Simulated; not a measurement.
**C4H12N2OW: one molecule under many settings**

How do the results and run time of C4H12N2OW respond when the settings are drawn wide?

Computed with an electronic-structure code, Gaussian basis. Level: the settings change from run to run.

### Step 1. The geometry

The structure was relaxed beforehand with PBE0-D4 in a triple-zeta def2 set. W takes a core potential in def2 sets; no spin-orbit term is included.

SMILES `C[N]=[W]([CH3])(=[N]C)[O]C`, 20 atoms, charge 0, spin multiplicity 1.

Atoms are counted from 1 here; the program's logs count them from 0.

Bond lengths: C1–N2 1.418 Å, C1–H9 1.096 Å, C1–H10 1.096 Å, C1–H11 1.096 Å, N2–W3 1.753 Å, W3–C4 2.132 Å, W3–N5 1.753 Å, W3–O7 1.890 Å, C4–H12 1.094 Å, C4–H13 1.094 Å, C4–H14 1.092 Å, N5–C6 1.416 Å, C6–H15 1.096 Å, C6–H16 1.096 Å, C6–H17 1.096 Å, O7–C8 1.399 Å, C8–H18 1.095 Å, C8–H19 1.094 Å and more. Angles: N2–C1–H9 110.2°, N2–C1–H10 112.0°, N2–C1–H11 110.9°, H9–C1–H10 107.9°, H9–C1–H11 107.4°, H10–C1–H11 108.2°, C1–N2–W3 158.7°, N2–W3–C4 103.5°, N2–W3–N5 111.8°, N2–W3–O7 112.7°, C4–W3–N5 103.4°, C4–W3–O7 110.9°, N5–W3–O7 113.6°, W3–C4–H12 109.6°, W3–C4–H13 109.9°, W3–C4–H14 111.8°, H12–C4–H13 109.2°, H12–C4–H14 108.1° and more.

### Step 2. r2SCAN/def2-mTZVPP

Options: D3(BJ) dispersion, high accuracy, the search for lower states set to light.

File in.yaml:

```yaml
crystal:
  periodic: [false, false, false]
  atoms:
    - {symbol: C, position_ang: [0.276556, 1.358150, -2.361071]}
    - {symbol: N, position_ang: [0.507481, 0.556326, -1.214253]}
    - {symbol: W, position_ang: [0.147473, -0.381078, 0.223153]}
    - {symbol: C, position_ang: [0.630314, -2.376638, -0.350565]}
    - {symbol: N, position_ang: [-1.575344, -0.453484, 0.539543]}
    - {symbol: C, position_ang: [-2.974369, -0.237626, 0.550934]}
    - {symbol: O, position_ang: [1.170069, 0.157714, 1.718788]}
    - {symbol: C, position_ang: [2.086316, 1.152913, 2.074365]}
    - {symbol: H, position_ang: [0.672711, 0.863891, -3.255106]}
    - {symbol: H, position_ang: [-0.790995, 1.545071, -2.523863]}
    - {symbol: H, position_ang: [0.782688, 2.325551, -2.269656]}
    - {symbol: H, position_ang: [0.421408, -3.058244, 0.479813]}
    - {symbol: H, position_ang: [1.691164, -2.442115, -0.611122]}
    - {symbol: H, position_ang: [0.046294, -2.702757, -1.213143]}
    - {symbol: H, position_ang: [-3.503679, -1.194261, 0.475960]}
    - {symbol: H, position_ang: [-3.299956, 0.388788, -0.287778]}
    - {symbol: H, position_ang: [-3.295532, 0.243694, 1.481827]}
    - {symbol: H, position_ang: [1.588633, 1.931118, 2.661838]}
    - {symbol: H, position_ang: [2.875709, 0.709994, 2.688685]}
    - {symbol: H, position_ang: [2.543060, 1.612984, 1.191660]}
basis:
  gaussian: {orbitals: def2-mTZVPP}
hamiltonian: {xc: {name: r2SCAN}, dispersion: d3bj}
accuracy: high
scf: {lower_state_search: light}
output: {forces: true}
```

Run with:

```
$ dft run in.yaml --threads 5 --pin off --events-out ev --progress --plain --max-ram 66560MiB --backend cpu
```

What it wrote, shortened:

```text
Warning: the engine holds no damping parameters fitted to this dispersion correction and functional, so the run takes those fitted to r2scan beside the three-body term, which d3bj leaves out (hamiltonian.dispersion, under Limitations)
Functional definition: r2SCAN
  name "r2SCAN"
  cite "Furness, Kaplan, Ning, Perdew & Sun, J. Phys. Chem. Lett. 11, 8208 (2020) doi:10.1021/acs.jpclett.0c02405"
  cite "Furness, Kaplan, Ning, Perdew & Sun, J. Phys. Chem. Lett. 11, 9248 (2020) doi:10.1021/acs.jpclett.0c03077"
  parent r2scan
[...]
5385 factors; integrals over basis functions are off by at most 1.8e-7 eV
[...]
mean field -11197.37238374 eV, -411.4958452510 hartree, gradient 8.4e-8 eV, S^2 0.000000; 0 other end points of the search recorded, 0 dependent functions left out
[...]
reference -11197.37238494 eV, -411.4958452950 hartree; 36, 36 occupied and 208, 208 virtual orbitals, 5385 factors
Total energy: -11197.52142529 eV, -411.5013224269 hartree
Atom 0 at     0.276556     1.358150    -2.361071 Å, force    -0.094813     0.096310    -0.114920 eV/Å
Atom 1 at     0.507481     0.556326    -1.214253 Å, force     0.335344     0.355862    -0.595897 eV/Å
Atom 2 at     0.147473    -0.381078     0.223153 Å, force     0.362110    -0.393246     0.119808 eV/Å
Atom 3 at     0.630314    -2.376638    -0.350565 Å, force     0.022191    -0.081365    -0.024030 eV/Å
Atom 4 at    -1.575344    -0.453484     0.539543 Å, force    -0.728678    -0.146827     0.257165 eV/Å
Atom 5 at    -2.974369    -0.237626     0.550934 Å, force    -0.131250     0.071751    -0.046992 eV/Å
Atom 6 at     1.170069     0.157714     1.718788 Å, force     0.053362    -0.128875     0.406126 eV/Å
Atom 7 at     2.086316     1.152913     2.074365 Å, force     0.215463     0.258874     0.066659 eV/Å
Atom 8 at     0.672711     0.863891    -3.255106 Å, force     0.016184    -0.017813    -0.030515 eV/Å
Atom 9 at    -0.790995     1.545071    -2.523863 Å, force    -0.042140     0.012618    -0.012942 eV/Å
Atom 10 at     0.782688     2.325551    -2.269656 Å, force     0.018748     0.036393     0.000605 eV/Å
Atom 11 at     0.421408    -3.058244     0.479813 Å, force    -0.009682    -0.037679     0.022265 eV/Å
Atom 12 at     1.691164    -2.442115    -0.611122 Å, force     0.037513    -0.016514    -0.018014 eV/Å
Atom 13 at     0.046294    -2.702757    -1.213143 Å, force    -0.013348    -0.036738    -0.034621 eV/Å
Atom 14 at    -3.503679    -1.194261     0.475960 Å, force    -0.018666    -0.035716    -0.002334 eV/Å
Atom 15 at    -3.299956     0.388788    -0.287778 Å, force    -0.025095     0.023425    -0.030899 eV/Å
Atom 16 at    -3.295532     0.243694     1.481827 Å, force    -0.020109     0.018430     0.035983 eV/Å
Atom 17 at     1.588633     1.931118     2.661838 Å, force    -0.018617     0.030794     0.025390 eV/Å
Atom 18 at     2.875709     0.709994     2.688685 Å, force     0.023646    -0.024739     0.023726 eV/Å
Atom 19 at     2.543060     1.612984     1.191660 Å, force     0.017838     0.015053    -0.046562 eV/Å
Dipole moment:     0.006324     0.304334    -0.070957 e Å
```

Wall time 29 s (5 threads of AMD EPYC 7R13, shared host); peak memory 2 GiB.

Largest force 0.787 eV/Å, dipole 1.50 D.

### Step 3. B97/def2-mTZVP

Edit in.yaml of step 2 so:

```diff
@@ -24,6 +24,4 @@
 basis:
-  gaussian: {orbitals: def2-mTZVPP}
-hamiltonian: {xc: {name: r2SCAN}, dispersion: d3bj}
-accuracy: high
-scf: {lower_state_search: light}
+  gaussian: {orbitals: def2-mTZVP}
+hamiltonian: {xc: {name: B97}}
 output: {forces: true}
```

The command is unchanged.

What it wrote, shortened:

```text
Functional definition: B97
  name "B97"
  cite "Becke, J. Chem. Phys. 107, 8554 (1997) doi:10.1063/1.475007"
[...]
      + integral(e_c_pw_opposite_spin*poly(b97_u_opposite, cos0, cos1, cos2))
2069 factors; integrals over basis functions are off by at most 1.2e-3 eV
[...]
mean field -11198.25653384 eV, -411.5283371678 hartree, gradient 1.5e-5 eV, S^2 0.000000; 0 other end points of the search recorded, 0 dependent functions left out
[...]
reference -11198.25657328 eV, -411.5283386172 hartree; 36, 36 occupied and 174, 174 virtual orbitals, 2069 factors
Total energy: -11198.25657328 eV, -411.5283386172 hartree
Atom 0 at     0.276556     1.358150    -2.361071 Å, force    -0.074888     0.176479    -0.251827 eV/Å
Atom 1 at     0.507481     0.556326    -1.214253 Å, force     0.247816     0.139636    -0.245319 eV/Å
[...]
Atom 10 at     0.782688     2.325551    -2.269656 Å, force     0.019900     0.058575    -0.014829 eV/Å
Atom 11 at     0.421408    -3.058244     0.479813 Å, force     0.007798    -0.075462     0.012242 eV/Å
Atom 12 at     1.691164    -2.442115    -0.611122 Å, force     0.047039    -0.057081    -0.021292 eV/Å
Atom 13 at     0.046294    -2.702757    -1.213143 Å, force    -0.005331    -0.067720    -0.044421 eV/Å
Atom 14 at    -3.503679    -1.194261     0.475960 Å, force    -0.044260    -0.043950    -0.002034 eV/Å
Atom 15 at    -3.299956     0.388788    -0.287778 Å, force    -0.049332     0.039857    -0.043608 eV/Å
Atom 16 at    -3.295532     0.243694     1.481827 Å, force    -0.040063     0.027970     0.045917 eV/Å
Atom 17 at     1.588633     1.931118     2.661838 Å, force    -0.002779     0.060545     0.037193 eV/Å
Atom 18 at     2.875709     0.709994     2.688685 Å, force     0.050818    -0.006657     0.037743 eV/Å
Atom 19 at     2.543060     1.612984     1.191660 Å, force     0.047277     0.045194    -0.031966 eV/Å
Dipole moment:    -0.002187     0.303030    -0.073553 e Å
```

Wall time 12 s (5 threads of AMD EPYC 7R13, shared host); peak memory 0.84 GiB.

Largest force 0.468 eV/Å, dipole 1.50 D.

### Step 4. SVWN5/ANO-RCC-VTZP

Options: multiplicity 3, high accuracy, the search for lower states set to light.

Edit in.yaml of step 3 so:

```diff
@@ -24,4 +24,6 @@
 basis:
-  gaussian: {orbitals: def2-mTZVP}
-hamiltonian: {xc: {name: B97}}
-output: {forces: true}
+  gaussian: {orbitals: ANO-RCC-VTZP}
+magnetization: {spin_polarized: true, initial_magnetization: 2}
+hamiltonian: {xc: {name: SVWN5}}
+accuracy: high
+scf: {lower_state_search: light}
```

Run with:

```
$ dft run in.yaml --threads 5 --pin off --events-out ev --progress --plain --max-ram 66560MiB --backend cuda --devices 0, --max-vram 37GiB
```

What it wrote, shortened:

```text
Functional definition: SVWN5
  name "SVWN5"
  cite "Dirac, Proc. Camb. Phil. Soc. 26, 376 (1930) doi:10.1017/S0305004100016108"
  cite "Slater, Phys. Rev. 81, 385 (1951) doi:10.1103/PhysRev.81.385"
  cite "Vosko, Wilk & Nusair, Can. J. Phys. 58, 1200 (1980) doi:10.1139/p80-159"
[...]
9307 factors; integrals over basis functions are off by at most 5.8e-9 eV
[...]
mean field -448358.48915048 eV, -16476.8705679811 hartree, gradient 6.0e-8 eV, S^2 2.003519; 10 other end points of the search recorded, 0 dependent functions left out
reference -448358.48916122 eV, -16476.8705683756 hartree; 67, 65 occupied and 415, 417 virtual orbitals, 9307 factors
Total energy: -448358.48916122 eV, -16476.8705683756 hartree
Relativity: scalar
```

Wall time 2.5 min (1 × H100 (card shared with other runs) with 5 threads of AMD EPYC 7R13, shared host); peak host memory 3.2 GiB.

⟨S²⟩ 2.004.

### Step 5. rPW86-PBE/def2-SVP

Options: atoms shaken by 0.03 Å, rVV10 dispersion, high accuracy.

File in.yaml:

```yaml
crystal:
  periodic: [false, false, false]
  atoms:
    - {symbol: C, position_ang: [0.267544, 1.376558, -2.420744]}
    - {symbol: N, position_ang: [0.533815, 0.538452, -1.216043]}
    - {symbol: W, position_ang: [0.097906, -0.368044, 0.210895]}
    - {symbol: C, position_ang: [0.650047, -2.363245, -0.344184]}
    - {symbol: N, position_ang: [-1.540451, -0.465556, 0.509694]}
    - {symbol: C, position_ang: [-2.991409, -0.221651, 0.537019]}
    - {symbol: O, position_ang: [1.193196, 0.139246, 1.760119]}
    - {symbol: C, position_ang: [2.084016, 1.189691, 2.068810]}
    - {symbol: H, position_ang: [0.682148, 0.887554, -3.197687]}
    - {symbol: H, position_ang: [-0.807136, 1.511109, -2.530158]}
    - {symbol: H, position_ang: [0.785530, 2.308416, -2.240858]}
    - {symbol: H, position_ang: [0.404410, -3.051386, 0.463666]}
    - {symbol: H, position_ang: [1.721262, -2.482103, -0.624305]}
    - {symbol: H, position_ang: [0.078276, -2.733210, -1.247029]}
    - {symbol: H, position_ang: [-3.500662, -1.212284, 0.467222]}
    - {symbol: H, position_ang: [-3.326505, 0.340077, -0.295316]}
    - {symbol: H, position_ang: [-3.303311, 0.255701, 1.449250]}
    - {symbol: H, position_ang: [1.624349, 1.871067, 2.725776]}
    - {symbol: H, position_ang: [2.908439, 0.732993, 2.738897]}
    - {symbol: H, position_ang: [2.540693, 1.654111, 1.225549]}
basis:
  gaussian: {orbitals: def2-SVP}
hamiltonian: {xc: {name: rPW86-PBE}, dispersion: rvv10}
accuracy: high
output: {forces: true}
```

Run with:

```
$ dft run in.yaml --threads 5 --pin off --events-out ev --progress --plain --max-ram 66560MiB --backend cpu
```

What it wrote, shortened:

```text
Functional definition: rPW86-PBE+rVV10
  name "rPW86-PBE+rVV10"
  cite "Murray, Lee & Langreth, J. Chem. Theory Comput. 5, 2754 (2009) doi:10.1021/ct900365q"
  cite "Perdew, Burke & Ernzerhof, Phys. Rev. Lett. 77, 3865 (1996) doi:10.1103/PhysRevLett.77.3865"
  cite "Vydrov & Van Voorhis, J. Chem. Phys. 133, 244103 (2010) doi:10.1063/1.3521275"
  cite "Sabatini, Gorni & de Gironcoli, Phys. Rev. B 87, 041108(R) (2013) doi:10.1103/PhysRevB.87.041108"
  parent "pbe"
[...]
4737 factors; integrals over basis functions are off by at most 5.7e-8 eV
[...]
mean field -11208.04850078 eV, -411.8881853156 hartree, gradient 3.5e-8 eV, S^2 0.000000; 0 other end points of the search recorded, 0 dependent functions left out
[...]
reference -11208.04852336 eV, -411.8881861452 hartree; 36, 36 occupied and 154, 154 virtual orbitals, 4737 factors
Total energy: -11208.04852336 eV, -411.8881861452 hartree
[...]
Atom 10 at     0.785530     2.308416    -2.240858 Å, force     0.210747     0.963896    -0.202518 eV/Å
Atom 11 at     0.404410    -3.051386     0.463666 Å, force    -0.073212    -0.415473     0.577612 eV/Å
Atom 12 at     1.721262    -2.482103    -0.624305 Å, force    -0.070174     0.242488     0.214240 eV/Å
Atom 13 at     0.078276    -2.733210    -1.247029 Å, force     0.214688     0.257562     0.495875 eV/Å
Atom 14 at    -3.500662    -1.212284     0.467222 Å, force    -0.012100     0.172292     0.135139 eV/Å
Atom 15 at    -3.326505     0.340077    -0.295316 Å, force    -0.414260     1.102335    -1.432585 eV/Å
Atom 16 at    -3.303311     0.255701     1.449250 Å, force    -0.242884     0.501494     0.975204 eV/Å
Atom 17 at     1.624349     1.871067     2.725776 Å, force    -1.070354     1.700764     0.977272 eV/Å
Atom 18 at     2.908439     0.732993     2.738897 Å, force    -0.526527     0.463010    -0.870619 eV/Å
Atom 19 at     2.540693     1.654111     1.225549 Å, force     0.525262     0.699954    -1.281072 eV/Å
Dipole moment:    -0.195768     0.334738    -0.157294 e Å
```

Run time: 54 s. Hardware: 5 threads of AMD EPYC 7R13, shared host; peak memory 1.5 GiB.

Largest force 7.840 eV/Å, dipole 2.01 D.

### Step 6. BHLYP/def2-mTZVP

This run has unrestricted orbitals, the search for lower states set to full.

File in.yaml:

```yaml
crystal:
  periodic: [false, false, false]
  atoms:
    - {symbol: C, position_ang: [0.276556, 1.358150, -2.361071]}
    - {symbol: N, position_ang: [0.507481, 0.556326, -1.214253]}
    - {symbol: W, position_ang: [0.147473, -0.381078, 0.223153]}
    - {symbol: C, position_ang: [0.630314, -2.376638, -0.350565]}
    - {symbol: N, position_ang: [-1.575344, -0.453484, 0.539543]}
    - {symbol: C, position_ang: [-2.974369, -0.237626, 0.550934]}
    - {symbol: O, position_ang: [1.170069, 0.157714, 1.718788]}
    - {symbol: C, position_ang: [2.086316, 1.152913, 2.074365]}
    - {symbol: H, position_ang: [0.672711, 0.863891, -3.255106]}
    - {symbol: H, position_ang: [-0.790995, 1.545071, -2.523863]}
    - {symbol: H, position_ang: [0.782688, 2.325551, -2.269656]}
    - {symbol: H, position_ang: [0.421408, -3.058244, 0.479813]}
    - {symbol: H, position_ang: [1.691164, -2.442115, -0.611122]}
    - {symbol: H, position_ang: [0.046294, -2.702757, -1.213143]}
    - {symbol: H, position_ang: [-3.503679, -1.194261, 0.475960]}
    - {symbol: H, position_ang: [-3.299956, 0.388788, -0.287778]}
    - {symbol: H, position_ang: [-3.295532, 0.243694, 1.481827]}
    - {symbol: H, position_ang: [1.588633, 1.931118, 2.661838]}
    - {symbol: H, position_ang: [2.875709, 0.709994, 2.688685]}
    - {symbol: H, position_ang: [2.543060, 1.612984, 1.191660]}
basis:
  gaussian: {orbitals: def2-mTZVP}
magnetization: {spin_polarized: true, initial_magnetization: 0}
hamiltonian: {xc: {name: BHLYP}}
scf: {lower_state_search: full}
output: {forces: true}
```

Launched as before.

What it wrote, shortened:

```text
Functional definition: BHLYP
  name "BHLYP"
  cite "Becke, J. Chem. Phys. 98, 1372 (1993) doi:10.1063/1.464304"
  cite "Becke, Phys. Rev. A 38, 3098 (1988) doi:10.1103/PhysRevA.38.3098"
  cite "Lee, Yang & Parr, Phys. Rev. B 37, 785 (1988) doi:10.1103/PhysRevB.37.785"
[...]
2069 factors; integrals over basis functions are off by at most 1.2e-3 eV
[...]
mean field -11191.05496493 eV, -411.2636843916 hartree, gradient 6.1e-5 eV, S^2 0.000000; 6 other end points of the search recorded, 0 dependent functions left out
[...]
reference -11191.05525068 eV, -411.2636948929 hartree; 36, 36 occupied and 174, 174 virtual orbitals, 2069 factors
Total energy: -11191.05525068 eV, -411.2636948929 hartree
Atom 0 at     0.276556     1.358150    -2.361071 Å, force    -0.071159     0.213173    -0.339220 eV/Å
[...]
Atom 10 at     0.782688     2.325551    -2.269656 Å, force    -0.151509    -0.285545    -0.025848 eV/Å
Atom 11 at     0.421408    -3.058244     0.479813 Å, force     0.083203     0.143258    -0.260060 eV/Å
Atom 12 at     1.691164    -2.442115    -0.611122 Å, force    -0.298604    -0.042721     0.067430 eV/Å
Atom 13 at     0.046294    -2.702757    -1.213143 Å, force     0.186856     0.047254     0.243685 eV/Å
Atom 14 at    -3.503679    -1.194261     0.475960 Å, force     0.155650     0.279591     0.023890 eV/Å
Atom 15 at    -3.299956     0.388788    -0.287778 Å, force     0.088669    -0.177614     0.245254 eV/Å
Atom 16 at    -3.295532     0.243694     1.481827 Å, force     0.099568    -0.141002    -0.276843 eV/Å
Atom 17 at     1.588633     1.931118     2.661838 Å, force     0.155299    -0.235118    -0.185196 eV/Å
Atom 18 at     2.875709     0.709994     2.688685 Å, force    -0.237122     0.142987    -0.187837 eV/Å
Atom 19 at     2.543060     1.612984     1.191660 Å, force    -0.139790    -0.139706     0.270685 eV/Å
Dipole moment:     0.006052     0.294570    -0.077101 e Å
```

Wall time 43 s (5 threads of AMD EPYC 7R13, shared host); peak memory 1.1 GiB.

Largest force 0.512 eV/Å, dipole 1.46 D, ⟨S²⟩ 0.000.

### Step 7. revPBE/ANO-RCC-VTZP

Set apart from the defaults: unrestricted orbitals, atoms shaken by 0.15 Å, D4 dispersion, high accuracy, the search for lower states set to full.

File in.yaml:

```yaml
crystal:
  periodic: [false, false, false]
  atoms:
    - {symbol: C, position_ang: [0.227115, 1.430514, -2.464351]}
    - {symbol: N, position_ang: [0.633271, 0.274250, -1.204759]}
    - {symbol: W, position_ang: [-0.071771, -0.313317, 0.295259]}
    - {symbol: C, position_ang: [0.526508, -2.646810, -0.250179]}
    - {symbol: N, position_ang: [-1.196202, -0.399741, 0.511503]}
    - {symbol: C, position_ang: [-3.032634, -0.201049, 0.774209]}
    - {symbol: O, position_ang: [1.174649, 0.264887, 1.939385]}
    - {symbol: C, position_ang: [1.944585, 1.172414, 1.957427]}
    - {symbol: H, position_ang: [0.542656, 0.665865, -3.210679]}
    - {symbol: H, position_ang: [-0.730015, 1.512731, -2.166681]}
    - {symbol: H, position_ang: [0.762929, 2.565047, -2.025760]}
    - {symbol: H, position_ang: [0.446178, -3.090863, 0.580546]}
    - {symbol: H, position_ang: [1.505261, -2.593472, -0.820163]}
    - {symbol: H, position_ang: [0.052025, -2.708574, -1.204771]}
    - {symbol: H, position_ang: [-3.290757, -1.386563, 0.440032]}
    - {symbol: H, position_ang: [-3.189293, 0.471590, -0.214164]}
    - {symbol: H, position_ang: [-3.263024, 0.178966, 1.593796]}
    - {symbol: H, position_ang: [1.427854, 2.122732, 2.455134]}
    - {symbol: H, position_ang: [2.639051, 0.845850, 2.717757]}
    - {symbol: H, position_ang: [2.511478, 1.750533, 1.227458]}
basis:
  gaussian: {orbitals: ANO-RCC-VTZP}
magnetization: {spin_polarized: true, initial_magnetization: 0}
hamiltonian: {xc: {name: revPBE}, dispersion: d4}
accuracy: high
scf: {lower_state_search: full}
output: {forces: true}
```

Run with:

```
$ dft run in.yaml --threads 5 --pin off --events-out ev --progress --plain --max-ram 66560MiB --backend cuda --devices 0, --max-vram 37GiB
```

What it wrote, shortened:

```text
Functional definition: revPBE
  name "revPBE"
  cite "Zhang & Yang, Phys. Rev. Lett. 80, 890 (1998) doi:10.1103/PhysRevLett.80.890"
  cite "Perdew, Burke & Ernzerhof, Phys. Rev. Lett. 77, 3865 (1996) doi:10.1103/PhysRevLett.77.3865"
[...]
9333 factors; integrals over basis functions are off by at most 5.8e-9 eV
[...]
mean field -448699.55027037 eV, -16489.4043329572 hartree, gradient 1.2e-8 eV, S^2 0.000000; 6 other end points of the search recorded, 0 dependent functions left out
[...]
reference -448699.55028393 eV, -16489.4043334556 hartree; 66, 66 occupied and 416, 416 virtual orbitals, 9333 factors
Total energy: -448700.99724196 eV, -16489.4575081825 hartree
Relativity: scalar
Atom 0 at     0.227115     1.430514    -2.464351 Å, force     5.113609    -0.817376     3.468746 eV/Å
Atom 1 at     0.633271     0.274250    -1.204759 Å, force    -0.854204     5.009852    -5.297543 eV/Å
[...]
Atom 10 at     0.762929     2.565047    -2.025760 Å, force    -0.845647    -3.439924    -1.997926 eV/Å
Atom 11 at     0.446178    -3.090863     0.580546 Å, force    -0.896194    -4.241187     5.883595 eV/Å
Atom 12 at     1.505261    -2.593472    -0.820163 Å, force     0.128069     0.246875     1.851679 eV/Å
Atom 13 at     0.052025    -2.708574    -1.204771 Å, force    -2.147105    -1.019764    -0.037721 eV/Å
Atom 14 at    -3.290757    -1.386563     0.440032 Å, force     0.367231     3.282887     1.411533 eV/Å
Atom 15 at    -3.189293     0.471590    -0.214164 Å, force     0.090883    -1.338334     2.403412 eV/Å
Atom 16 at    -3.263024     0.178966     1.593796 Å, force    -1.918698     3.150981     7.652229 eV/Å
Atom 17 at     1.427854     2.122732     2.455134 Å, force     0.673200    -0.389395    -0.029523 eV/Å
Atom 18 at     2.639051     0.845850     2.717757 Å, force     1.881891     0.746887     0.917797 eV/Å
Atom 19 at     2.511478     1.750533     1.227458 Å, force     0.206321    -0.750094    -1.891864 eV/Å
Dipole moment:    -0.920426    -0.020985    -0.194472 e Å
```

Run time: 2.9 min. Hardware: 1 × H100 (card shared with other runs) with 5 threads of AMD EPYC 7R13, shared host; peak host memory 3.4 GiB.

Largest force 133.928 eV/Å, dipole 4.52 D, ⟨S²⟩ 0.000.

[end of part 1 of 2]
